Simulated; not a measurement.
# TiC: a trial structure relaxed, part 2 of 3

Where does TiC go from the start given, AuCd (B19) type (Pmma, No. 51)?

DFT r2SCAN, scalar-relativistic, plane waves, PAW. The steps go on from the part before.

### Step 3. Rough relaxation on the coarse mesh (candidate A)

input.yaml

```yaml
crystal:
  lattice:
    - [3.9213804899, 0.0, 0.0]
    - [0.0, 2.5950312066, 0.0]
    - [0.0, 0.0, 4.003762433]
  atoms:
    - { symbol: Ti, position: [0.75, 0.0, 0.687] }
    - { symbol: Ti, position: [0.25, 0.0, 0.313] }
    - { symbol: C, position: [0.75, 0.5, 0.188] }
    - { symbol: C, position: [0.25, 0.5, 0.812] }
basis:
  ecutwfc: 500
kpoints:
  mp_grid: { grid: [4, 6, 4] }
hamiltonian:
  xc: r2scan
scf:
  occupations: { method: gaussian, width: 0.1 }
  lower_state_search: "off"
output:
  forces: true
  stress: true
  eigenvalues: true
relax:
  adjacent_minimum: "off"
  f_tol: 0.04
  max_steps: 70
  cell: { stress_tol: 0.4 }
```

Command:

```sh
> dft run input.yaml --threads 1 --pin off --max-ram 2560MiB --backend cpu --events-out ev --progress --plain --runs-dir out
```

What it wrote:

```text
Warning: RAYON_NUM_THREADS=1 ignored (pool sized by the plan → 1); use --threads N
Engine: dft, x86_64-unknown-linux-gnu
Pseudopotentials: kind: paw
Pseudopotential: Ti, paw, valence charge 12, recommended cutoff 500 eV (meta_gga), Ti.paw
Pseudopotential: C, paw, valence charge 4, recommended cutoff 500 eV (meta_gga), C.paw
Functional definition: r2SCAN
  parameter k0 = 0.174
  parameter k1 = 0.065
  parameter a1 = 4.9479
  exchange = r2scan_x(k0 = k0, k1 = k1, a1 = a1)
  correlation = r2scan_c
Crystal: 4 atoms, lattice volume = 40.743 Å³
Basis set: ecut = 500 eV, 1029 PW (Γ), exchange–correlation on 120×80×120 points (64 copies of the dense FFT grid, shifted against one another)
Bands: 20, of which v1, the nominal top of the filled ones, is band 16 counted from 1 (15 counted from 0)
Symmetry: 8 space group operations
Space group: Pmma (ITA 51), of the structure as read, at distance tolerance 3.4e-5 Å
k-points: 36 of 96
Non-local potential: Ti, projectors of the file, l = 0: 3, l = 1: 2, l = 2: 3, l = 3: 1
Non-local potential: C, projectors of the file, l = 0: 2, l = 1: 2, l = 2: 1
PAW form: soft (Blöchl's): semilocal exchange-correlation on the pseudo side does not see the compensation charge
PAW frozen core: Ti, regenerated for the run's functional (the file was generated under x = pbe(κ = 0.804, μ = 0.2195149727645171), c = pbe(β = 0.06672455060314922))
PAW frozen core: C, regenerated for the run's functional (the file was generated under x = pbe(κ = 0.804, μ = 0.2195149727645171), c = pbe(β = 0.06672455060314922))
PAW one-centre angular grid: Ti, 590 points (default); XC on 160 Gauss nodes
PAW one-centre angular grid: C, 302 points (default); XC on 239 of its mesh's 2573 points in the sphere
Initial density: superposition of atomic densities (neutral atoms: chi_scale 0, normalization atom), corrected by the library's trained network
Initial wavefunctions: pseudopotential atomic-orbital guess
Functional: x = r2scan, c = r2scan; τ floored in thin density (d = 2e-4 eV/Å³)
SCF iter   1: F=-5509.439948 eV  HF=-5509.456806 eV  |F-HF|=1.69e-2  |Δ(HF+E_count)|=         —  Δρ=2.06e-2  dr2=2.22e-1  dr2_τ=1.52e-1  ethr=1.77e-3  ⟨swp⟩=4.2  Hψ=3175  notcnv=0
preconditioner: auto → Kerker (q_TF=auto, 2.621 Å⁻¹)  [metal: Δε(μ)=0.011 eV  Ē_g=6.552 eV  σ=0.100 eV  W_gap=0.06  n_scr=10 (ndim 8)  ℏωp=23.3 eV  f_vac=0.000  D(μ)=4.27/eV (n_scr^D=62)]
SCF iter   2: F=-5509.591492 eV  HF=-5509.598799 eV  |F-HF|=7.31e-3  |Δ(HF+E_count)|=   1.42e-1  Δρ=9.15e-3  dr2=2.32e-2  dr2_τ=8.26e-3  ethr=6.93e-4  ⟨swp⟩=2.9  Hψ=1779  notcnv=0
SCF iter   3: F=-5509.601504 eV  HF=-5509.600712 eV  |F-HF|=7.92e-4  |Δ(HF+E_count)|=   1.91e-3  Δρ=4.83e-3  dr2=6.28e-3  dr2_τ=3.00e-4  ethr=7.26e-5  ⟨swp⟩=2.0  Hψ=1206  notcnv=0
SCF iter   4: F=-5509.602658 eV  HF=-5509.603012 eV  |F-HF|=3.54e-4  |Δ(HF+E_count)|=   2.30e-3  Δρ=1.43e-3  dr2=7.83e-4  dr2_τ=1.46e-4  ethr=1.96e-5  ⟨swp⟩=2.1  Hψ=1144  notcnv=0
SCF iter   5: F=-5509.603052 eV  HF=-5509.603060 eV  |F-HF|=7.14e-6  |Δ(HF+E_count)|=   4.76e-5  Δρ=4.03e-4  dr2=5.94e-5  dr2_τ=1.83e-6  ethr=2.45e-6  ⟨swp⟩=2.4  Hψ=1114  notcnv=0
SCF iter   6: F=-5509.603078 eV  HF=-5509.603080 eV  |F-HF|=2.55e-6  |Δ(HF+E_count)|=   2.08e-5  Δρ=1.09e-4  dr2=6.48e-6  dr2_τ=3.82e-7  ethr=1.85e-7  ⟨swp⟩=2.0  Hψ=993  notcnv=0
SCF iter   7: F=-5509.603082 eV  HF=-5509.603082 eV  |F-HF|=4.32e-8  |Δ(HF+E_count)|=   1.34e-6  Δρ=2.25e-5  dr2=2.20e-7  dr2_τ=2.47e-8  ethr=2.02e-8  ⟨swp⟩=2.0  Hψ=994  notcnv=0
SCF iter   8: F=-5509.603082 eV  HF=-5509.603082 eV  |F-HF|=2.16e-9  |Δ(HF+E_count)|=   7.42e-8  Δρ=6.09e-6  dr2=1.85e-8  dr2_τ=1.38e-9  ethr=3.13e-10  ⟨swp⟩=4.0  Hψ=2267  notcnv=0
SCF 1 converged in 8 iterations: F = -5509.603082 eV  dr2 = 1.85e-8
relax step   1: F+E_penalty+E_count = -5509.60308174 eV  Δ(F+E_penalty+E_count) = +0.000e0 eV  max|allowed force component| = 3.420e0 eV/Å  Δτ_max = 0.0000 Å  P = -4.823 GPa  Ω = 40.743 Å³  (8 SCF iters, dr2 threshold 1.00e-7 eV, accepted)
Crystal: 4 atoms, lattice volume = 39.602 Å³
Basis set: ecut = 500 eV, 1015 PW (Γ), exchange–correlation on 120×80×120 points (64 copies of the dense FFT grid, shifted against one another)
Initial density: handed on by an earlier stage of this run
Initial wavefunctions: those handed on with the density
SCF iter   1: F=-5510.115219 eV  HF=-5510.673240 eV  |F-HF|=5.58e-1  |Δ(HF+E_count)|=         —  Δρ=4.67e-2  dr2=1.26e0  dr2_τ=2.81e0  ethr=3.10e-3  ⟨swp⟩=8.0  Hψ=4047  notcnv=0
preconditioner: auto → Kerker (q_TF=auto, 2.633 Å⁻¹)  [metal: Δε(μ)=0.079 eV  Ē_g=6.808 eV  σ=0.100 eV  W_gap=0.41  n_scr=10 (ndim 8)  ℏωp=23.6 eV  f_vac=0.000  D(μ)=1.95/eV (n_scr^D=18)]
SCF iter   2: F=-5510.884822 eV  HF=-5510.957449 eV  |F-HF|=7.26e-2  |Δ(HF+E_count)|=   2.84e-1  Δρ=1.88e-2  dr2=1.31e-1  dr2_τ=5.02e-2  ethr=3.10e-3  ⟨swp⟩=2.8  Hψ=1660  notcnv=0
SCF iter   3: F=-5510.939734 eV  HF=-5510.955625 eV  |F-HF|=1.59e-2  |Δ(HF+E_count)|=   1.82e-3  Δρ=9.57e-3  dr2=4.01e-2  dr2_τ=8.81e-4  ethr=4.10e-4  ⟨swp⟩=2.1  Hψ=1216  notcnv=0
SCF iter   4: F=-5510.952813 eV  HF=-5510.953887 eV  |F-HF|=1.07e-3  |Δ(HF+E_count)|=   1.74e-3  Δρ=2.76e-3  dr2=3.61e-3  dr2_τ=8.73e-5  ethr=1.25e-4  ⟨swp⟩=2.1  Hψ=1166  notcnv=0
SCF iter   5: F=-5510.953729 eV  HF=-5510.953761 eV  |F-HF|=3.22e-5  |Δ(HF+E_count)|=   1.26e-4  Δρ=9.90e-4  dr2=4.27e-4  dr2_τ=1.10e-5  ethr=1.13e-5  ⟨swp⟩=2.2  Hψ=1158  notcnv=0
SCF iter   6: F=-5510.953824 eV  HF=-5510.953822 eV  |F-HF|=2.13e-6  |Δ(HF+E_count)|=   6.08e-5  Δρ=1.81e-4  dr2=1.35e-5  dr2_τ=9.38e-7  ethr=1.33e-6  ⟨swp⟩=2.6  Hψ=1299  notcnv=0
SCF iter   7: F=-5510.953826 eV  HF=-5510.953827 eV  |F-HF|=5.38e-8  |Δ(HF+E_count)|=   4.35e-6  Δρ=5.59e-5  dr2=1.40e-6  dr2_τ=3.80e-8  ethr=4.20e-8  ⟨swp⟩=2.1  Hψ=1061  notcnv=0
SCF iter   8: F=-5510.953827 eV  HF=-5510.953827 eV  |F-HF|=1.23e-8  |Δ(HF+E_count)|=   4.87e-7  Δρ=8.34e-6  dr2=1.57e-8  dr2_τ=1.19e-9  ethr=1.25e-9  ⟨swp⟩=5.3  Hψ=3143  notcnv=0
the search or the solves at the SCF's close seem to have found levels that the self-consistency loop had missed (the run counts 2). By its estimate they hold under 1e-12 electrons; where the run keeps them, the occupations were computed again with them
SCF 2 converged in 8 iterations: F = -5510.953827 eV  dr2 = 1.57e-8
relax step   2: F+E_penalty+E_count = -5510.95382701 eV  Δ(F+E_penalty+E_count) = -1.351e0 eV  max|allowed force component| = 1.391e0 eV/Å  Δτ_max = 0.1511 Å  P = -0.931 GPa  Ω = 39.602 Å³  energy of the carried Pulay correction = +5.958e-4 eV  (8 SCF iters, dr2 threshold 4.00e-7 eV, accepted)
Crystal: 4 atoms, lattice volume = 39.235 Å³
Basis set: ecut = 500 eV, 991 PW (Γ), exchange–correlation on 120×80×120 points (64 copies of the dense FFT grid, shifted against one another)
iter 1 solved again at ethr=5.16e-4 eV; its pass at ethr=3.10e-3 eV (dr2=1.65e-1 eV) is discarded
SCF iter   1: F=-5511.301173 eV  HF=-5511.002941 eV  |F-HF|=2.98e-1  |Δ(HF+E_count)|=         —  Δρ=2.28e-2  dr2=1.66e-1  dr2_τ=1.11e0  ethr=5.16e-4  ⟨swp⟩=1.0  Hψ=5018  notcnv=0
preconditioner: auto → Kerker (q_TF=auto, 2.637 Å⁻¹)  [metal: Δε(μ)=0.075 eV  Ē_g=6.763 eV  σ=0.100 eV  W_gap=0.40  n_scr=10 (ndim 8)  ℏωp=23.7 eV  f_vac=0.000  D(μ)=1.44/eV (n_scr^D=10)]
SCF iter   2: F=-5511.354690 eV  HF=-5511.363935 eV  |F-HF|=9.24e-3  |Δ(HF+E_count)|=   3.61e-1  Δρ=1.29e-2  dr2=4.86e-2  dr2_τ=1.95e-3  ethr=5.16e-4  ⟨swp⟩=2.1  Hψ=1459  notcnv=0
SCF iter   3: F=-5511.355342 eV  HF=-5511.363716 eV  |F-HF|=8.37e-3  |Δ(HF+E_count)|=   2.19e-4  Δρ=5.90e-3  dr2=1.52e-2  dr2_τ=1.80e-3  ethr=1.52e-4  ⟨swp⟩=2.2  Hψ=1245  notcnv=0
SCF iter   4: F=-5511.362559 eV  HF=-5511.362493 eV  |F-HF|=6.61e-5  |Δ(HF+E_count)|=   1.22e-3  Δρ=1.73e-3  dr2=8.92e-4  dr2_τ=6.74e-5  ethr=4.75e-5  ⟨swp⟩=2.1  Hψ=1229  notcnv=0
SCF iter   5: F=-5511.362770 eV  HF=-5511.362691 eV  |F-HF|=7.95e-5  |Δ(HF+E_count)|=   1.98e-4  Δρ=9.01e-4  dr2=1.77e-4  dr2_τ=1.08e-5  ethr=2.79e-6  ⟨swp⟩=2.2  Hψ=1127  notcnv=0
SCF iter   6: F=-5511.362791 eV  HF=-5511.362789 eV  |F-HF|=2.55e-6  |Δ(HF+E_count)|=   9.81e-5  Δρ=1.78e-4  dr2=1.04e-5  dr2_τ=5.20e-7  ethr=5.54e-7  ⟨swp⟩=2.2  Hψ=1019  notcnv=0
SCF iter   7: F=-5511.362793 eV  HF=-5511.362793 eV  |F-HF|=1.22e-7  |Δ(HF+E_count)|=   4.33e-6  Δρ=5.31e-5  dr2=1.23e-6  dr2_τ=5.03e-8  ethr=3.24e-8  ⟨swp⟩=2.6  Hψ=1146  notcnv=0
SCF iter   8: F=-5511.362793 eV  HF=-5511.362793 eV  |F-HF|=4.27e-9  |Δ(HF+E_count)|=   1.84e-7  Δρ=1.32e-5  dr2=6.49e-8  dr2_τ=3.58e-9  ethr=1.25e-9  ⟨swp⟩=5.3  Hψ=3307  notcnv=0
the search or the solves at the SCF's close seem to have found levels that the self-consistency loop had missed (the run counts 2). By its estimate they hold under 1e-12 electrons; where the run keeps them, the occupations were computed again with them
SCF 3 converged in 8 iterations: F = -5511.362793 eV  dr2 = 6.49e-8
relax step   3: F+E_penalty+E_count = -5511.36279325 eV  Δ(F+E_penalty+E_count) = -4.090e-1 eV  max|allowed force component| = 2.192e-1 eV/Å  Δτ_max = 0.0951 Å  P = +3.923 GPa  Ω = 39.235 Å³  energy of the carried Pulay correction = +7.913e-4 eV  (8 SCF iters, dr2 threshold 4.00e-7 eV, accepted)
[... from here on, the SCF cycles and remarks between the steps are left out ...]
relax step   4: F+E_penalty+E_count = -5511.45595076 eV  Δ(F+E_penalty+E_count) = -9.316e-2 eV  max|allowed force component| = 1.735e-1 eV/Å  Δτ_max = 0.0096 Å  P = +0.292 GPa  Ω = 40.571 Å³  energy of the carried Pulay correction = +8.840e-5 eV  (7 SCF iters, dr2 threshold 4.00e-7 eV, accepted)
relax step   5: F+E_penalty+E_count = -5511.76971893 eV  Δ(F+E_penalty+E_count) = -3.138e-1 eV  max|allowed force component| = 1.893e-1 eV/Å  Δτ_max = 0.0170 Å  P = +3.200 GPa  Ω = 41.254 Å³  energy of the carried Pulay correction = -2.616e-4 eV  (7 SCF iters, dr2 threshold 4.00e-7 eV, accepted)
relax step   6: F+E_penalty+E_count = -5512.37440630 eV  Δ(F+E_penalty+E_count) = -6.047e-1 eV  max|allowed force component| = 1.544e-1 eV/Å  Δτ_max = 0.0083 Å  P = +6.490 GPa  Ω = 41.834 Å³  energy of the carried Pulay correction = -5.549e-4 eV  (7 SCF iters, dr2 threshold 4.00e-7 eV, accepted)
relax step   7: F+E_penalty+E_count = -5512.71378192 eV  Δ(F+E_penalty+E_count) = -3.394e-1 eV  max|allowed force component| = 1.383e-1 eV/Å  Δτ_max = 0.0069 Å  P = +5.006 GPa  Ω = 42.505 Å³  energy of the carried Pulay correction = -8.884e-4 eV  (7 SCF iters, dr2 threshold 4.00e-7 eV, accepted)
relax step   8: F+E_penalty+E_count = -5512.71998172 eV  Δ(F+E_penalty+E_count) = -6.200e-3 eV  max|allowed force component| = 2.524e-1 eV/Å  Δτ_max = 0.0147 Å  P = -5.885 GPa  Ω = 43.057 Å³  energy of the carried Pulay correction = -1.159e-3 eV  (7 SCF iters, dr2 threshold 4.00e-7 eV, accepted)
relax step   9: F+E_penalty+E_count = -5512.76587242 eV  Δ(F+E_penalty+E_count) = -4.589e-2 eV  max|allowed force component| = 1.143e-2 eV/Å  Δτ_max = 0.0284 Å  P = +0.363 GPa  Ω = 42.445 Å³  energy of the carried Pulay correction = -8.587e-4 eV  (7 SCF iters, dr2 threshold 4.00e-7 eV, accepted)
relax step  10: F+E_penalty+E_count = -5512.76688687 eV  Δ(F+E_penalty+E_count) = -1.014e-3 eV  max|allowed force component| = 8.990e-4 eV/Å  Δτ_max = 0.0019 Å  P = -0.020 GPa  Ω = 42.660 Å³  energy of the carried Pulay correction = -9.651e-4 eV  (6 SCF iters, dr2 threshold 4.00e-7 eV, accepted)
relax step  11: F+E_penalty+E_count = -5512.77784016 eV  Δ(F+E_penalty+E_count) = -1.095e-2 eV  max|allowed force component| = 9.000e-4 eV/Å  Δτ_max = 0.0000 Å  P = +0.239 GPa  Ω = 42.660 Å³  stress off target by 7.15e-1 GPa  SCF on the basis re-selected at this cell (its energy is not comparable with the rows above)  (5 SCF iters)
relax step  12: F+E_penalty+E_count = -5512.77837030 eV  Δ(F+E_penalty+E_count) = -5.301e-4 eV  max|allowed force component| = 2.179e-3 eV/Å  Δτ_max = 0.0005 Å  P = +0.062 GPa  Ω = 42.833 Å³  energy of the carried Pulay correction = -1.266e-4 eV  (5 SCF iters, dr2 threshold 4.00e-7 eV, accepted)
iter 1 solved again at ethr=2.04e-8 eV; its pass at ethr=3.10e-3 eV (dr2=6.52e-6 eV) is discarded
SCF iter   1: F=-5512.778518 eV  HF=-5512.778514 eV  |F-HF|=4.22e-6  |Δ(HF+E_count)|=         —  Δρ=5.43e-5  dr2=2.85e-7  dr2_τ=1.65e-7  ethr=2.04e-8  ⟨swp⟩=3.1  Hψ=4979  notcnv=0
preconditioner: auto → Kerker (q_TF=auto, 2.599 Å⁻¹)  [metal: Δε(μ)=0.029 eV  Ē_g=6.726 eV  σ=0.100 eV  W_gap=0.16  n_scr=14 (ndim 8)  ℏωp=22.7 eV  f_vac=0.000  D(μ)=0.67/eV (n_scr^D=2)]
SCF iter   2: F=-5512.778517 eV  HF=-5512.778515 eV  |F-HF|=1.60e-6  |Δ(HF+E_count)|=   1.02e-6  Δρ=2.99e-5  dr2=1.13e-7  dr2_τ=9.38e-8  ethr=8.91e-10  ⟨swp⟩=2.0  Hψ=940  notcnv=0
SCF iter   3: F=-5512.778517 eV  HF=-5512.778517 eV  |F-HF|=1.03e-8  |Δ(HF+E_count)|=   1.61e-6  Δρ=9.38e-6  dr2=4.32e-8  dr2_τ=4.73e-9  ethr=3.55e-10  ⟨swp⟩=2.0  Hψ=1021  notcnv=0
SCF iter   4: F=-5512.778517 eV  HF=-5512.778517 eV  |F-HF|=4.48e-8  |Δ(HF+E_count)|=   3.41e-8  Δρ=4.34e-6  dr2=1.42e-9  dr2_τ=2.56e-9  ethr=8.00e-12  ⟨swp⟩=2.6  Hψ=2555  notcnv=0
SCF iter   5: F=-5512.778517 eV  HF=-5512.778517 eV  |F-HF|=5.28e-11  |Δ(HF+E_count)|=   4.51e-8  Δρ=3.54e-7  dr2=4.11e-11  dr2_τ=6.45e-12  ethr=4.44e-12  ⟨swp⟩=3.7  Hψ=2103  notcnv=0
SCF 13 converged in 5 iterations: F = -5512.778517 eV  dr2 = 4.11e-11
relax step  13: F+E_penalty+E_count = -5512.77851668 eV  Δ(F+E_penalty+E_count) = -1.464e-4 eV  max|allowed force component| = 2.182e-3 eV/Å  Δτ_max = 0.0000 Å  P = +0.062 GPa  Ω = 42.833 Å³  stress off target by 1.04e-1 GPa  SCF on the basis re-selected at this cell (its energy is not comparable with the rows above)  (5 SCF iters)
basis re-selected at this cell: Δ(F+E_penalty+E_count) = -1.464e-4 eV, ΔP = -0.000 GPa vs the last step (what re-selecting the basis moved, of the pressure what is left beyond the Pulay correction that the steps carried, after the strain that the cell walked since its last selection, with what the two solves' SCF thresholds leave and, on support functions, any second-order correction that the steps lacked; it is no measure of the basis error at this ecutwfc). This SCF's stress stands 1.04e-1 GPa from its target on what of the cell is left free (relax.cell.stress_tol is 4.00e-1 GPa) and its largest allowed force component is 2.18e-3 eV/Å (relax.f_tol is 4.00e-2 eV/Å): within both
SCF converged after 5 iterations
Free energy (F): -5512.778517 eV
Harris-Foulkes:  -5512.778517 eV  (|F-HF|=5.28e-11)
Internal energy: -5512.775162 eV  (E = F + TS)
E sigma→0 (E₀):  -5512.776839 eV
Entropy (-TS):   -0.003355 eV (-0.839 meV/atom)
Fermi energy:    14.305196 eV
--- Per-component energies (eV) ---
  E_band       = -271.591651
  E_kinetic    = 721.454116
  E_local      = -1637.937875  (includes V_loc(G=0)·N_el)
  E_nonlocal   = 64.968116
  E_hartree    = 661.922304
  E_xc         = -282.435569
  E_vxc        = -398.749085  (∫ρ·V_xc dr)
  E_paw        = -2312.899576  (= ΣΔE_a)
  E_vpaw       = -370.300219  (= ΣTr[D̂ρ^β])
  E_aug_tail   = 0.000185  (compensation charges beyond the density's cutoff)
  E_vtau       = 25.128465  (kinetic-family band-sum trace: ∫τ·v_τ [+ j·A + Jᵃ·Aᵃ] dr)
  E_ewald      = -2727.290401
  E_core_change = -0.556462  (= ΣΔE_core)
  E_smearing   = -0.003355  (= −TS)
  E_closure    = -0.000000  (closes the sum)
  Σ components = -5512.778517   (vs F -5512.778517, Δ=0.00e0)
--- Forces (eV/Å), atoms counted from 1 ---
  atom   1  Ti     0.00000000    -0.00000000     0.00150525
  atom   2  Ti    -0.00000000     0.00000000    -0.00150525
  atom   3  C     -0.00000000     0.00000000     0.00218159
  atom   4  C      0.00000000    -0.00000000    -0.00218159
  max |Σ_I F_I| component: 0.00e0 eV/Å
--- Stress (GPa, compression-positive) ---
        0.002412       0.000000      -0.000000
        0.000000       0.104292       0.000000
       -0.000000       0.000000       0.078710
  P = ⅓ Tr σ = 0.0618 GPa (0.618 kbar)
--- Band table (eV; the first three rows and the last of 36) ---
  k-point 0: bands = ["-44.9657", "-44.8597", "-20.6109", "-20.0700", "-20.0345", "-19.8758", "-19.8741", "-19.7898", "0.7867", "3.4166", "9.3664", "12.6994", "13.4755", "13.6028", "14.1591", "14.9401", "15.2472", "15.6164", "15.6606", "16.0838"]
  k-point 1: bands = ["-44.9397", "-44.8647", "-20.5171", "-20.1719", "-20.1090", "-20.0370", "-19.8457", "-19.7858", "1.7291", "4.0066", "9.5907", "10.5387", "11.7244", "12.2377", "12.8027", "13.0222", "15.3708", "15.6348", "15.9931", "16.1651"]
  k-point 2: bands = ["-44.8917", "-44.8916", "-20.3037", "-20.3030", "-20.2332", "-20.2332", "-19.7996", "-19.7995", "3.7329", "3.7348", "9.6326", "9.6338", "10.4373", "10.4410", "11.8319", "11.8327", "16.4395", "16.4419", "16.7504", "16.7520"]
  k-point 35: bands = ["-44.8388", "-44.8388", "-20.4211", "-20.4211", "-20.2623", "-20.2623", "-19.9710", "-19.9710", "3.4753", "3.4753", "11.1439", "11.1439", "11.4152", "11.4152", "12.9251", "12.9251", "15.1634", "15.1634", "15.9844", "15.9844"]
--- Relaxed structure (11 steps of the walk, 11 accepted, 2 SCFs on fresh bases) ---
  F+E_penalty+E_count = -5512.77851668 eV   max|allowed force component| = 2.182e-3 eV/Å   (the final SCF, on the basis selected at the relaxed cell)
  cell:  # Å, volume = 42.8329 Å³
    - [4.7777233831673165, 0.0, 0.0]
    - [0.0, 2.866680985494092, 0.0]
    - [0.0, 0.0, 3.1273544739880528]
  atoms:
    - { symbol: Ti, position: [0.75, 9.277007630433191e-36, 0.7499091271334901] }
    - { symbol: Ti, position: [0.25, 9.277007630433191e-36, 0.2500908728665101] }
    - { symbol: C, position: [0.75, 0.5000000000000001, 0.24988269757653633] }
    - { symbol: C, position: [0.25, 0.5000000000000001, 0.7501173024234637] }
```

It took 2 min on 1 thread of AMD EPYC 7R43 (Zen 3), shared host; peak memory 0.48 GiB.

Step by step:

```
step  E - E(step 1) (eV/cell)  largest force component (eV/Å)  pressure (GPa)  volume (Å³)
   1                   0.0000                          3.4203           -4.82        40.74
   2                  -1.3507                          1.3908           -0.93        39.60
   3                  -1.7597                          0.2192            3.92        39.23
   4                  -1.8529                          0.1735            0.29        40.57
   5                  -2.1666                          0.1893            3.20        41.25
   6                  -2.7713                          0.1544            6.49        41.83
   7                  -3.1107                          0.1383            5.01        42.50
   8                  -3.1169                          0.2524           -5.89        43.06
   9                  -3.1628                          0.0114            0.36        42.44
  10                  -3.1638                          0.0009           -0.02        42.66
  11                  -3.1748                          0.0009            0.24        42.66
  12                  -3.1753                          0.0022            0.06        42.83
  13                  -3.1754                          0.0022            0.06        42.83
```

Step 1 is the start. Steps 11, 13 each repeat the geometry before them on a plane-wave basis chosen anew, so the energy can jump there without any move.

|  | before | after | change |
| --- | --- | --- | --- |
| a (Å) | 3.921 | 4.778 | +21.8 % |
| b (Å) | 2.595 | 2.867 | +10.5 % |
| c (Å) | 4.004 | 3.127 | -21.9 % |
| volume (Å³/atom) | 10.19 | 10.71 | +5.1 % |
| shortest distance (Å) | 2.382 | 2.121 | -11.0 % |
| space group (0.01 Å) | Pmma | Cmmm | changed |

The run keeps the 8 symmetry operations of the start, so it could not have lowered the symmetry.

(Continued in part 3 of 3.)
